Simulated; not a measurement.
# Lu3Al: a trial structure relaxed, part 3 of 3

Aim: relax a trial structure of Lu3Al and see where it ends.

DFT PBE, scalar-relativistic, plane waves, PAW.

## (4) The same system, input altered

Contents of input.yaml:

```yaml
crystal:
  lattice:
    - [0.0, 3.6860067547, 3.6860067547]
    - [3.6860067547, 0.0, 3.6860067547]
    - [3.6860067547, 3.6860067547, 0.0]
  atoms:
    - { symbol: Lu, position: [0.0, 0.0, 0.0] }
    - { symbol: Lu, position: [0.75, 0.75, 0.75] }
    - { symbol: Lu, position: [0.25, 0.25, 0.25] }
    - { symbol: Al, position: [0.5, 0.5, 0.5] }
basis:
  ecutwfc: 420
kpoints:
  mp_grid: { grid: [12, 12, 12] }
hamiltonian:
  xc: pbe
scf:
  occupations: { method: fixed }
  max_iter: 60
output:
  forces: true
  eigenvalues: true
  stress: true
```

On the command line:

```sh
$ dft run input.yaml --threads 1 --pin off --max-ram 2048MiB --backend cpu --events-out ev --progress --plain --runs-dir out
```

Log, cut to the lines that bear on the results:

```text
Warning: RAYON_NUM_THREADS=1 ignored (pool sized by the plan → 1); use --threads N
[...]
Pseudopotentials: kind: paw
Pseudopotential: Lu, paw, valence charge 25, recommended cutoff 420 eV (normal), Lu.paw
Pseudopotential: Al, paw, valence charge 3, recommended cutoff 420 eV (normal), Al.paw
Functional definition: PBE
[...]
Crystal: 4 atoms, lattice volume = 100.161 Å³
Basis set: ecut = 420 eV, 1917 PW (Γ), exchange–correlation on 72×72×72 points (8 copies of the dense FFT grid, shifted against one another)
[...]
WARN: a fill by count may have filled part of one level: at k-index 71 the highest filled band, 13.541489 eV, and the lowest empty band, 13.541489 eV, stand 1.776e-15 eV apart, within the solve's uncertainty, 3.162e-4 eV. If they are one level, whatever splits it, however little, can move [...]
SCF converged after 9 iterations
Free energy (F): -44734.788828 eV
[...]
E sigma→0 (E₀):  -44734.788828 eV
Fermi energy:    13.677190 eV
[...]
--- Forces (eV/Å), atoms counted from 1 ---
  atom   1  Lu    -0.00000000    -0.00000000    -0.00000000
  atom   2  Lu     0.00000000     0.00000000     0.00000000
  atom   3  Lu    -0.00000000     0.00000000     0.00000000
  atom   4  Al    -0.00000000    -0.00000000    -0.00000000
[...]
--- Stress (GPa, compression-positive) ---
        0.229971      -0.000000       0.000000
        0.000000       0.229971      -0.000000
       -0.000000      -0.000000       0.229971
  P = ⅓ Tr σ = 0.2300 GPa (2.300 kbar)
--- Band table (eV; the first three rows and the last of 72) ---
[...]
```

Wall time 36 s (1 thread of Arm Neoverse V1, shared host); peak memory 0.5 GiB.

## (5) Can this result be trusted?

This run ends as converged, with warnings (band overlap at count, metallic iterate, unresolved pair at count). Its log warns: «a fill by count may have filled part of one level: at k-index 71 the highest filled band, 13.541489 eV, and the lowest empty band, 13.541489 eV ...»

Look at the input: scf.occupations.method is fixed; scf.occupations.width is missing. What could go wrong: fixed occupations where they can't hold. It still converged here, which does not make the setting sound.

The way back: set scf.occupations.method to gaussian and scf.occupations.width to 0.1.

| run | ending | energy change | pressure (GPa) | gap (eV) | force (eV/Å) | cycles | time |
| --- | --- | --- | --- | --- | --- | --- | --- |
| step 3 | converged | 0 | 0.0 | 0.00 | 0.00 | - | 3.1 min |
| altered | converged | +51.1 meV/atom (σ→0) | 0.2 | 0.00 | 0.00 | 9 | 36 s |

Changing the smearing moves the energy by +51.1 meV/atom (σ→0 values).

## (6) Outcome

The summary covers parts 1 to 3. Changes of volume or cell count from the first structure of part 1.

| quantity | value |
| --- | --- |
| symmetry at the end (tolerance 0.05 Å) | space group Fm-3m (No. 225) |
| conventional cell | a = 7.372 Å, b = 7.372 Å, c = 7.372 Å, α = 90.00°, β = 90.00°, γ = 90.00° |
| volume | 25.04 Å³/atom |
| energy over the elements | -0.05 eV/atom |
| gap on the mesh | none (metal) |

**Reading.** The space group Fm-3m (No. 225) is kept, and the volume per atom grows by 5.7 % from the first guess. A negative formation energy is needed for stability but isn't enough; other structures and compounds were not set against it here. No finished test with a distortion of lower symmetry is shown, so the end may be a saddle point. Spin-orbit coupling is left out for Lu.
